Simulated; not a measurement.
**C₆H₁₈AlN₃: one molecule under many settings**

Aim: run C₆H₁₈AlN₃ under a spread of inputs, and see what each costs and gives.

Program: an electronic-structure code, Gaussian basis. Level of theory: the settings change from run to run. These are calculated values, not measurements.

### Step 1. The relaxed structure

The geometry comes from an earlier relaxation with PBE0-D4 in a triple-zeta def2 set; it is a stationary point, not always the lowest conformer.

28 atoms, charge 0, spin multiplicity 1.

Atoms are counted from 1 here; the program's logs count them from 0.

Bond lengths: C1–N2 1.440 Å, C1–H11 1.093 Å, C1–H12 1.101 Å, C1–H13 1.101 Å, N2–C3 1.440 Å, N2–Al4 1.778 Å, C3–H14 1.093 Å, C3–H15 1.101 Å, C3–H16 1.101 Å, Al4–N5 1.778 Å, Al4–N8 1.778 Å, N5–C6 1.440 Å, N5–C7 1.440 Å, C6–H17 1.101 Å, C6–H18 1.093 Å, C6–H19 1.101 Å, C7–H20 1.093 Å, C7–H21 1.101 Å and more. Angles: N2–C1–H11 111.0°, N2–C1–H12 112.0°, N2–C1–H13 111.6°, H11–C1–H12 107.7°, H11–C1–H13 107.4°, H12–C1–H13 106.9°, C1–N2–C3 112.3°, C1–N2–Al4 123.8°, C3–N2–Al4 123.9°, N2–C3–H14 111.0°, N2–C3–H15 112.0°, N2–C3–H16 111.6°, H14–C3–H15 107.7°, H14–C3–H16 107.4°, H15–C3–H16 106.9°, N2–Al4–N5 120.0°, N2–Al4–N8 120.0°, N5–Al4–N8 120.0° and more.

As a file:

```xyz
28

C    -2.55766    0.12335   -1.24289
N    -1.64403   -0.57427   -0.37507
C    -2.21189   -1.78842    0.15193
Al   -0.00346   -0.00139    0.00125
N     0.36359    1.73768   -0.04799
C     1.66897    2.27465   -0.33441
C    -0.61004    2.77099    0.19431
N     1.27049   -1.16642    0.42677
C     2.39741   -0.85100    1.26648
C     1.29462   -2.53291   -0.02762
H    -2.09900    1.02919   -1.64649
H    -3.47920    0.42064   -0.71849
H    -2.86281   -0.50072   -2.09683
H    -1.51007   -2.28929    0.82304
H    -2.47722   -2.49994   -0.64554
H    -3.13171   -1.59137    0.72368
H     2.06190    2.87295    0.50242
H     2.38557    1.47457   -0.53495
H     1.65255    2.93187   -1.21735
H    -1.58677    2.34090    0.42857
H    -0.73640    3.43156   -0.67765
H    -0.31979    3.41148    1.04127
H     2.34749    0.18307    1.61577
H     2.43437   -1.49839    2.15603
H     3.35474   -0.97912    0.73759
H     1.25979   -3.24689    0.81003
H     0.44279   -2.74378   -0.67856
H     2.20919   -2.75450   -0.59879
```

### Step 2. HF/def2-TZVPP

This run has charge +1, multiplicity 2, the search for lower states set to light.

Contents of in.yaml:

```yaml
crystal:
  periodic: [false, false, false]
  atoms:
    - {symbol: C, position_ang: [-2.557660, 0.123350, -1.242892]}
    - {symbol: N, position_ang: [-1.644033, -0.574270, -0.375066]}
    - {symbol: C, position_ang: [-2.211891, -1.788417, 0.151935]}
    - {symbol: Al, position_ang: [-0.003458, -0.001386, 0.001245]}
    - {symbol: N, position_ang: [0.363587, 1.737684, -0.047993]}
    - {symbol: C, position_ang: [1.668972, 2.274645, -0.334409]}
    - {symbol: C, position_ang: [-0.610044, 2.770992, 0.194308]}
    - {symbol: N, position_ang: [1.270491, -1.166418, 0.426769]}
    - {symbol: C, position_ang: [2.397409, -0.851000, 1.266475]}
    - {symbol: C, position_ang: [1.294617, -2.532913, -0.027618]}
    - {symbol: H, position_ang: [-2.099004, 1.029192, -1.646492]}
    - {symbol: H, position_ang: [-3.479200, 0.420643, -0.718489]}
    - {symbol: H, position_ang: [-2.862806, -0.500723, -2.096830]}
    - {symbol: H, position_ang: [-1.510071, -2.289288, 0.823037]}
    - {symbol: H, position_ang: [-2.477222, -2.499941, -0.645541]}
    - {symbol: H, position_ang: [-3.131715, -1.591374, 0.723676]}
    - {symbol: H, position_ang: [2.061897, 2.872945, 0.502424]}
    - {symbol: H, position_ang: [2.385566, 1.474571, -0.534946]}
    - {symbol: H, position_ang: [1.652549, 2.931870, -1.217354]}
    - {symbol: H, position_ang: [-1.586768, 2.340898, 0.428568]}
    - {symbol: H, position_ang: [-0.736399, 3.431564, -0.677650]}
    - {symbol: H, position_ang: [-0.319791, 3.411479, 1.041269]}
    - {symbol: H, position_ang: [2.347492, 0.183074, 1.615772]}
    - {symbol: H, position_ang: [2.434367, -1.498392, 2.156029]}
    - {symbol: H, position_ang: [3.354742, -0.979119, 0.737593]}
    - {symbol: H, position_ang: [1.259792, -3.246886, 0.810032]}
    - {symbol: H, position_ang: [0.442787, -2.743779, -0.678562]}
    - {symbol: H, position_ang: [2.209194, -2.754501, -0.598792]}
basis:
  gaussian: {orbitals: def2-TZVPP}
total_charge: 1
magnetization: {spin_polarized: true, initial_magnetization: 1}
hamiltonian: {xc: {name: HF}}
scf: {lower_state_search: light}
```

The run is started by

```bash
$ dft run in.yaml --threads 4 --pin off --events-out ev --progress --plain --max-ram 66560MiB --backend cuda --devices 0, --max-vram 37GiB
```

The program printed:

```text
Functional definition: HF
  name "HF"
  cite "Fock, Z. Phys. 61, 126 (1930) doi:10.1007/BF01340294"
  parent pbe
  exchange = exact_x
  correlation = 0
3333 factors; their error is unknown
mean field evaluation 1: about -17482.8665 eV, gradient 4.6e1 eV
mean field evaluation 2: about -17491.0073 eV, gradient 2.5e1 eV
mean field evaluation 4: about -17494.2632 eV, gradient 2.7e0 eV
mean field evaluation 8: about -17494.7194 eV, gradient 6.7e-1 eV
mean field evaluation 16: about -17494.8882 eV, gradient 1.2e-4 eV
mean field evaluation 32: about -17493.6557 eV, gradient 2.5e-1 eV
mean field evaluation 64: about -17492.9738 eV, gradient 6.2e-1 eV
mean field -17494.88960161 eV, -642.9253343970 hartree, gradient 1.9e-5 eV, S^2 0.764096; 2 other end points of the search recorded, 0 dependent functions left out
reference -17494.88960161 eV, -642.9253343970 hartree; 44, 43 occupied and 529, 530 virtual orbitals, 3333 factors
Total energy: -17494.88960161 eV, -642.9253343970 hartree
```

Wall time 19 s (1 × H100 (card shared with other runs) with 4 threads of AMD EPYC 7R13, shared host); peak host memory 1.3 GiB.

⟨S²⟩ 0.764.

### Step 3. PBE0/def2-TZVPD

This run has a point charge of 1.00 e beside it.

in.yaml, as its differences from that of step 2:

```diff
@@ -32,6 +32,4 @@
 basis:
-  gaussian: {orbitals: def2-TZVPP}
-total_charge: 1
-magnetization: {spin_polarized: true, initial_magnetization: 1}
-hamiltonian: {xc: {name: HF}}
-scf: {lower_state_search: light}
+  gaussian: {orbitals: def2-TZVPD, point_charges: [{charge: 1.00, position_ang: [6.876, 0.323, 0.382]}]}
+hamiltonian: {xc: {name: PBE0}}
+output: {forces: true}
```

Same command.

The program printed, cut to the lines that bear on the results:

```text
Functional definition: PBE0
  name "PBE0"
  cite "Adamo & Barone, J. Chem. Phys. 110, 6158 (1999) doi:10.1063/1.478522"
  cite "Perdew, Burke & Ernzerhof, Phys. Rev. Lett. 77, 3865 (1996) doi:10.1103/PhysRevLett.77.3865"
  parent pbe
[...]
2793 factors; their error is unknown
[...]
mean field -17572.58319409 eV, -645.7805212581 hartree, gradient 4.5e-5 eV, S^2 0.000000; 0 other end points of the search recorded, 0 dependent functions left out
[...]
reference -17572.58325083 eV, -645.7805233433 hartree; 44, 44 occupied and 494, 494 virtual orbitals, 2793 factors
Total energy: -17572.58325083 eV, -645.7805233433 hartree
Atom 0 at    -2.557660     0.123350    -1.242892 Å, force    -0.099495     0.061437    -0.080182 eV/Å
Atom 1 at    -1.644033    -0.574270    -0.375066 Å, force     0.222989     0.020335     0.052844 eV/Å
[...]
Atom 18 at     1.652549     2.931870    -1.217354 Å, force     0.025147     0.001558     0.006723 eV/Å
Atom 19 at    -1.586768     2.340898     0.428568 Å, force     0.026475     0.010258    -0.006868 eV/Å
Atom 20 at    -0.736399     3.431564    -0.677650 Å, force     0.002078    -0.031408     0.020736 eV/Å
Atom 21 at    -0.319791     3.411479     1.041269 Å, force    -0.009713    -0.018657    -0.008140 eV/Å
Atom 22 at     2.347492     0.183074     1.615772 Å, force    -0.019297     0.026923     0.018890 eV/Å
Atom 23 at     2.434367    -1.498392     2.156029 Å, force     0.062163    -0.002039    -0.017554 eV/Å
Atom 24 at     3.354742    -0.979119     0.737593 Å, force     0.276198    -0.072554    -0.170327 eV/Å
Atom 25 at     1.259792    -3.246886     0.810032 Å, force    -0.006276     0.015299    -0.029411 eV/Å
Atom 26 at     0.442787    -2.743779    -0.678562 Å, force     0.031620     0.005384     0.018957 eV/Å
Atom 27 at     2.209194    -2.754501    -0.598792 Å, force     0.019766    -0.009589    -0.037999 eV/Å
Dipole moment:    -0.474405    -0.022868    -0.026736 e Å
```

Run time: 10 s. Hardware: 1 × H100 (card shared with other runs) with 4 threads of AMD EPYC 7R13, shared host; peak host memory 1.2 GiB.

Largest force 0.540 eV/Å, dipole 2.28 D.

### Step 4. B3LYP5/def2-SVPD

This run has unrestricted orbitals.

in.yaml, as its differences from that of step 3:

```diff
@@ -32,4 +32,5 @@
 basis:
-  gaussian: {orbitals: def2-TZVPD, point_charges: [{charge: 1.00, position_ang: [6.876, 0.323, 0.382]}]}
-hamiltonian: {xc: {name: PBE0}}
+  gaussian: {orbitals: def2-SVPD}
+magnetization: {spin_polarized: true, initial_magnetization: 0}
+hamiltonian: {xc: {name: B3LYP5}}
 output: {forces: true}
```

The command is unchanged.

The program printed, cut to the lines that bear on the results:

```text
Functional definition: B3LYP5
  name "B3LYP5"
  cite "Stephens, Devlin, Chabalowski & Frisch, J. Phys. Chem. 98, 11623 (1994) doi:10.1021/j100096a001"
  cite "Becke, Phys. Rev. A 38, 3098 (1988) doi:10.1103/PhysRevA.38.3098"
  cite "Lee, Yang & Parr, Phys. Rev. B 37, 785 (1988) doi:10.1103/PhysRevB.37.785"
  cite "Vosko, Wilk & Nusair, Can. J. Phys. 58, 1200 (1980) doi:10.1139/p80-159"
[...]
2929 factors; their error is unknown
[...]
mean field -17567.20531297 eV, -645.5828877722 hartree, gradient 1.1e-5 eV, S^2 0.000000; 0 other end points of the search recorded, 0 dependent functions left out
[...]
reference -17567.20573070 eV, -645.5829031236 hartree; 44, 44 occupied and 304, 304 virtual orbitals, 2929 factors
Total energy: -17567.20573070 eV, -645.5829031236 hartree
Atom 0 at    -2.557660     0.123350    -1.242892 Å, force    -0.036388     0.112284    -0.091601 eV/Å
[...]
Atom 18 at     1.652549     2.931870    -1.217354 Å, force     0.008518     0.146271    -0.187992 eV/Å
Atom 19 at    -1.586768     2.340898     0.428568 Å, force    -0.196709    -0.049629     0.057686 eV/Å
Atom 20 at    -0.736399     3.431564    -0.677650 Å, force    -0.028624     0.156960    -0.186175 eV/Å
Atom 21 at    -0.319791     3.411479     1.041269 Å, force     0.053270     0.147072     0.179886 eV/Å
Atom 22 at     2.347492     0.183074     1.615772 Å, force     0.015365     0.188956     0.092151 eV/Å
Atom 23 at     2.434367    -1.498392     2.156029 Å, force     0.020059    -0.135915     0.195056 eV/Å
Atom 24 at     3.354742    -0.979119     0.737593 Å, force     0.218047    -0.033662    -0.107003 eV/Å
Atom 25 at     1.259792    -3.246886     0.810032 Å, force     0.000802    -0.166155     0.180108 eV/Å
Atom 26 at     0.442787    -2.743779    -0.678562 Å, force    -0.145652    -0.070236    -0.135698 eV/Å
Atom 27 at     2.209194    -2.754501    -0.598792 Å, force     0.195072    -0.060718    -0.123265 eV/Å
Dipole moment:    -0.000056    -0.000303     0.000043 e Å
```

Wall time 12 s (1 × H100 (card shared with other runs) with 4 threads of AMD EPYC 7R13, shared host); peak host memory 1.1 GiB.

Largest force 0.245 eV/Å, dipole 0.00 D, ⟨S²⟩ 0.000.

### Step 5. revPBE0/pcseg-2

Options: multiplicity 3, atoms shaken by 0.03 Å, a grid of angular degree 23, D3(BJ) dispersion, the search for lower states set to full.

Contents of in.yaml:

```yaml
crystal:
  periodic: [false, false, false]
  atoms:
    - {symbol: C, position_ang: [-2.503913, 0.138990, -1.191671]}
    - {symbol: N, position_ang: [-1.634054, -0.591515, -0.345120]}
    - {symbol: C, position_ang: [-2.186652, -1.794620, 0.139756]}
    - {symbol: Al, position_ang: [-0.010102, -0.031512, -0.010967]}
    - {symbol: N, position_ang: [0.340091, 1.766362, -0.022659]}
    - {symbol: C, position_ang: [1.663709, 2.255590, -0.321444]}
    - {symbol: C, position_ang: [-0.616664, 2.778883, 0.118103]}
    - {symbol: N, position_ang: [1.226398, -1.186517, 0.408001]}
    - {symbol: C, position_ang: [2.408011, -0.836216, 1.285276]}
    - {symbol: C, position_ang: [1.309776, -2.538650, -0.045741]}
    - {symbol: H, position_ang: [-2.152016, 0.984355, -1.601606]}
    - {symbol: H, position_ang: [-3.483468, 0.428252, -0.709816]}
    - {symbol: H, position_ang: [-2.844078, -0.506405, -2.080114]}
    - {symbol: H, position_ang: [-1.452750, -2.303364, 0.754052]}
    - {symbol: H, position_ang: [-2.460581, -2.527677, -0.624076]}
    - {symbol: H, position_ang: [-3.130376, -1.595844, 0.663337]}
    - {symbol: H, position_ang: [2.065369, 2.853733, 0.460518]}
    - {symbol: H, position_ang: [2.375336, 1.468317, -0.509479]}
    - {symbol: H, position_ang: [1.656586, 2.911422, -1.229230]}
    - {symbol: H, position_ang: [-1.611911, 2.304799, 0.396949]}
    - {symbol: H, position_ang: [-0.737839, 3.435886, -0.707959]}
    - {symbol: H, position_ang: [-0.298258, 3.426009, 1.023724]}
    - {symbol: H, position_ang: [2.349072, 0.127694, 1.601907]}
    - {symbol: H, position_ang: [2.392124, -1.503363, 2.177322]}
    - {symbol: H, position_ang: [3.387736, -0.970911, 0.735741]}
    - {symbol: H, position_ang: [1.260311, -3.243340, 0.814432]}
    - {symbol: H, position_ang: [0.485246, -2.783489, -0.641355]}
    - {symbol: H, position_ang: [2.210619, -2.764504, -0.619991]}
basis:
  gaussian: {orbitals: pcseg-2, final_grid: {core_spheres: 8, valence_spheres: 7, degree: 23}}
magnetization: {spin_polarized: true, initial_magnetization: 2}
hamiltonian: {xc: {name: revPBE0}, dispersion: d3bj}
scf: {lower_state_search: full}
output: {forces: true}
```

Same command.

The program printed, cut to the lines that bear on the results:

```text
Functional definition: revPBE0
  name "revPBE0"
  cite "Zhang & Yang, Phys. Rev. Lett. 80, 890 (1998) doi:10.1103/PhysRevLett.80.890"
  cite "Adamo & Barone, J. Chem. Phys. 110, 6158 (1999) doi:10.1063/1.478522"
  cite "Perdew, Burke & Ernzerhof, Phys. Rev. Lett. 77, 3865 (1996) doi:10.1103/PhysRevLett.77.3865"
[...]
2626 factors; their error is unknown
[...]
mean field -17577.11703577 eV, -645.9471368668 hartree, gradient 9.9e-6 eV, S^2 2.006183; 15 other end points of the search recorded, 0 dependent functions left out
[...]
reference -17577.11712967 eV, -645.9471403175 hartree; 45, 43 occupied and 511, 513 virtual orbitals, 2626 factors
Total energy: -17578.63039663 eV, -646.0027518523 hartree
Atom 0 at    -2.503913     0.138990    -1.191671 Å, force    -3.637576    -3.502200    -0.067018 eV/Å
[...]
Atom 18 at     1.656586     2.911422    -1.229230 Å, force    -0.247948    -0.483324     0.518564 eV/Å
Atom 19 at    -1.611911     2.304799     0.396949 Å, force     1.025091     0.639061    -0.365929 eV/Å
Atom 20 at    -0.737839     3.435886    -0.707959 Å, force     0.143417     0.521739    -1.064129 eV/Å
Atom 21 at    -0.298258     3.426009     1.023724 Å, force    -0.503298    -0.715137    -1.212538 eV/Å
Atom 22 at     2.349072     0.127694     1.601907 Å, force    -0.265136     2.928984     0.994017 eV/Å
Atom 23 at     2.392124    -1.503363     2.177322 Å, force     0.221360     0.364551    -0.450074 eV/Å
Atom 24 at     3.387736    -0.970911     0.735741 Å, force    -0.921796    -0.023426     0.438250 eV/Å
Atom 25 at     1.260311    -3.243340     0.814432 Å, force     0.255822     0.148824    -0.276753 eV/Å
Atom 26 at     0.485246    -2.783489    -0.641355 Å, force    -1.334813    -0.272527    -1.170224 eV/Å
Atom 27 at     2.210619    -2.764504    -0.619991 Å, force     0.223201     0.119761     0.001059 eV/Å
Dipole moment:     0.040250     0.550789     0.288704 e Å
```

It took 79 s on 1 × H100 (card shared with other runs) with 4 threads of AMD EPYC 7R13, shared host; peak host memory 1.3 GiB.

Largest force 5.050 eV/Å, dipole 2.99 D, ⟨S²⟩ 2.006.

### Step 6. r2SCAN/aug-cc-pVDZ

Set apart from the defaults: multiplicity 3, restricted open-shell orbitals, high accuracy, the search for lower states set to light.

Contents of in.yaml:

```yaml
crystal:
  periodic: [false, false, false]
  atoms:
    - {symbol: C, position_ang: [-2.557660, 0.123350, -1.242892]}
    - {symbol: N, position_ang: [-1.644033, -0.574270, -0.375066]}
    - {symbol: C, position_ang: [-2.211891, -1.788417, 0.151935]}
    - {symbol: Al, position_ang: [-0.003458, -0.001386, 0.001245]}
    - {symbol: N, position_ang: [0.363587, 1.737684, -0.047993]}
    - {symbol: C, position_ang: [1.668972, 2.274645, -0.334409]}
    - {symbol: C, position_ang: [-0.610044, 2.770992, 0.194308]}
    - {symbol: N, position_ang: [1.270491, -1.166418, 0.426769]}
    - {symbol: C, position_ang: [2.397409, -0.851000, 1.266475]}
    - {symbol: C, position_ang: [1.294617, -2.532913, -0.027618]}
    - {symbol: H, position_ang: [-2.099004, 1.029192, -1.646492]}
    - {symbol: H, position_ang: [-3.479200, 0.420643, -0.718489]}
    - {symbol: H, position_ang: [-2.862806, -0.500723, -2.096830]}
    - {symbol: H, position_ang: [-1.510071, -2.289288, 0.823037]}
    - {symbol: H, position_ang: [-2.477222, -2.499941, -0.645541]}
    - {symbol: H, position_ang: [-3.131715, -1.591374, 0.723676]}
    - {symbol: H, position_ang: [2.061897, 2.872945, 0.502424]}
    - {symbol: H, position_ang: [2.385566, 1.474571, -0.534946]}
    - {symbol: H, position_ang: [1.652549, 2.931870, -1.217354]}
    - {symbol: H, position_ang: [-1.586768, 2.340898, 0.428568]}
    - {symbol: H, position_ang: [-0.736399, 3.431564, -0.677650]}
    - {symbol: H, position_ang: [-0.319791, 3.411479, 1.041269]}
    - {symbol: H, position_ang: [2.347492, 0.183074, 1.615772]}
    - {symbol: H, position_ang: [2.434367, -1.498392, 2.156029]}
    - {symbol: H, position_ang: [3.354742, -0.979119, 0.737593]}
    - {symbol: H, position_ang: [1.259792, -3.246886, 0.810032]}
    - {symbol: H, position_ang: [0.442787, -2.743779, -0.678562]}
    - {symbol: H, position_ang: [2.209194, -2.754501, -0.598792]}
basis:
  gaussian: {orbitals: aug-cc-pVDZ}
magnetization: {spin_polarized: false, initial_magnetization: 2}
hamiltonian: {xc: {name: r2SCAN}}
accuracy: high
scf: {lower_state_search: light}
```

Same command.

The program printed, cut to the lines that bear on the results:

```text
Functional definition: r2SCAN
  name "r2SCAN"
  cite "Furness, Kaplan, Ning, Perdew & Sun, J. Phys. Chem. Lett. 11, 8208 (2020) doi:10.1021/acs.jpclett.0c02405"
  cite "Furness, Kaplan, Ning, Perdew & Sun, J. Phys. Chem. Lett. 11, 9248 (2020) doi:10.1021/acs.jpclett.0c03077"
  parent r2scan
[...]
7804 factors; integrals over basis functions are off by at most 1.2e-8 eV
[...]
mean field -17573.94126927 eV, -645.8304296005 hartree, gradient 2.9e-8 eV, S^2 2.000000; 12 other end points of the search recorded, 0 dependent functions left out
reference -17573.94130274 eV, -645.8304308306 hartree; 45, 43 occupied and 351, 353 virtual orbitals, 7804 factors
Total energy: -17573.94130274 eV, -645.8304308306 hartree
```

Run time: 1.8 min. Hardware: 1 × H100 (card shared with other runs) with 4 threads of AMD EPYC 7R13, shared host; peak host memory 2.4 GiB.

### Step 7. PBEsol/pcseg-2

This run has multiplicity 3, finite nuclei, D3(BJ) dispersion.

in.yaml, as its differences from that of step 6:

```diff
@@ -32,6 +32,5 @@
 basis:
-  gaussian: {orbitals: aug-cc-pVDZ}
-magnetization: {spin_polarized: false, initial_magnetization: 2}
-hamiltonian: {xc: {name: r2SCAN}}
-accuracy: high
-scf: {lower_state_search: light}
+  gaussian: {orbitals: pcseg-2, nuclear_model: gaussian}
+magnetization: {spin_polarized: true, initial_magnetization: 2}
+hamiltonian: {xc: {name: PBEsol}, dispersion: d3bj}
+output: {forces: true}
```

Same command.

The program printed, cut to the lines that bear on the results:

```text
Functional definition: PBEsol
  name "PBEsol"
  cite "Perdew et al., Phys. Rev. Lett. 100, 136406 (2008) doi:10.1103/PhysRevLett.100.136406"
  cite "Perdew, Burke & Ernzerhof, Phys. Rev. Lett. 77, 3865 (1996) doi:10.1103/PhysRevLett.77.3865"
  parent pbesol
[...]
2612 factors; their error is unknown
[...]
mean field -17507.70744031 eV, -643.3963812811 hartree, gradient 2.4e-5 eV, S^2 2.001945; 10 other end points of the search recorded, 0 dependent functions left out
[...]
reference -17507.70753305 eV, -643.3963846893 hartree; 45, 43 occupied and 511, 513 virtual orbitals, 2612 factors
Total energy: -17508.02737357 eV, -643.4081386115 hartree
Atom 0 at    -2.557660     0.123350    -1.242892 Å, force     0.103894     0.092159     0.117745 eV/Å
Atom 1 at    -1.644033    -0.574270    -0.375066 Å, force    -1.691704    -0.589534    -0.389052 eV/Å
[...]
Atom 18 at     1.652549     2.931870    -1.217354 Å, force    -0.077274     0.177598    -0.198987 eV/Å
Atom 19 at    -1.586768     2.340898     0.428568 Å, force    -0.318609    -0.227134     0.157849 eV/Å
Atom 20 at    -0.736399     3.431564    -0.677650 Å, force     0.092093     0.158005    -0.290389 eV/Å
Atom 21 at    -0.319791     3.411479     1.041269 Å, force     0.075730     0.139793     0.207206 eV/Å
Atom 22 at     2.347492     0.183074     1.615772 Å, force    -0.112640     0.373758     0.133116 eV/Å
Atom 23 at     2.434367    -1.498392     2.156029 Å, force    -0.026170    -0.213533     0.176026 eV/Å
Atom 24 at     3.354742    -0.979119     0.737593 Å, force     0.232868    -0.073891    -0.197735 eV/Å
Atom 25 at     1.259792    -3.246886     0.810032 Å, force     0.045321    -0.108568     0.321893 eV/Å
Atom 26 at     0.442787    -2.743779    -0.678562 Å, force    -0.297975     0.010393    -0.297728 eV/Å
Atom 27 at     2.209194    -2.754501    -0.598792 Å, force     0.217409    -0.037838    -0.140204 eV/Å
Dipole moment:    -0.083273    -0.029046    -0.019227 e Å
```

It took 51 s on 1 × H100 (card shared with other runs) with 4 threads of AMD EPYC 7R13, shared host; peak host memory 1.6 GiB.

Largest force 1.833 eV/Å, dipole 0.43 D, ⟨S²⟩ 2.002.

[end of part 1 of 2]
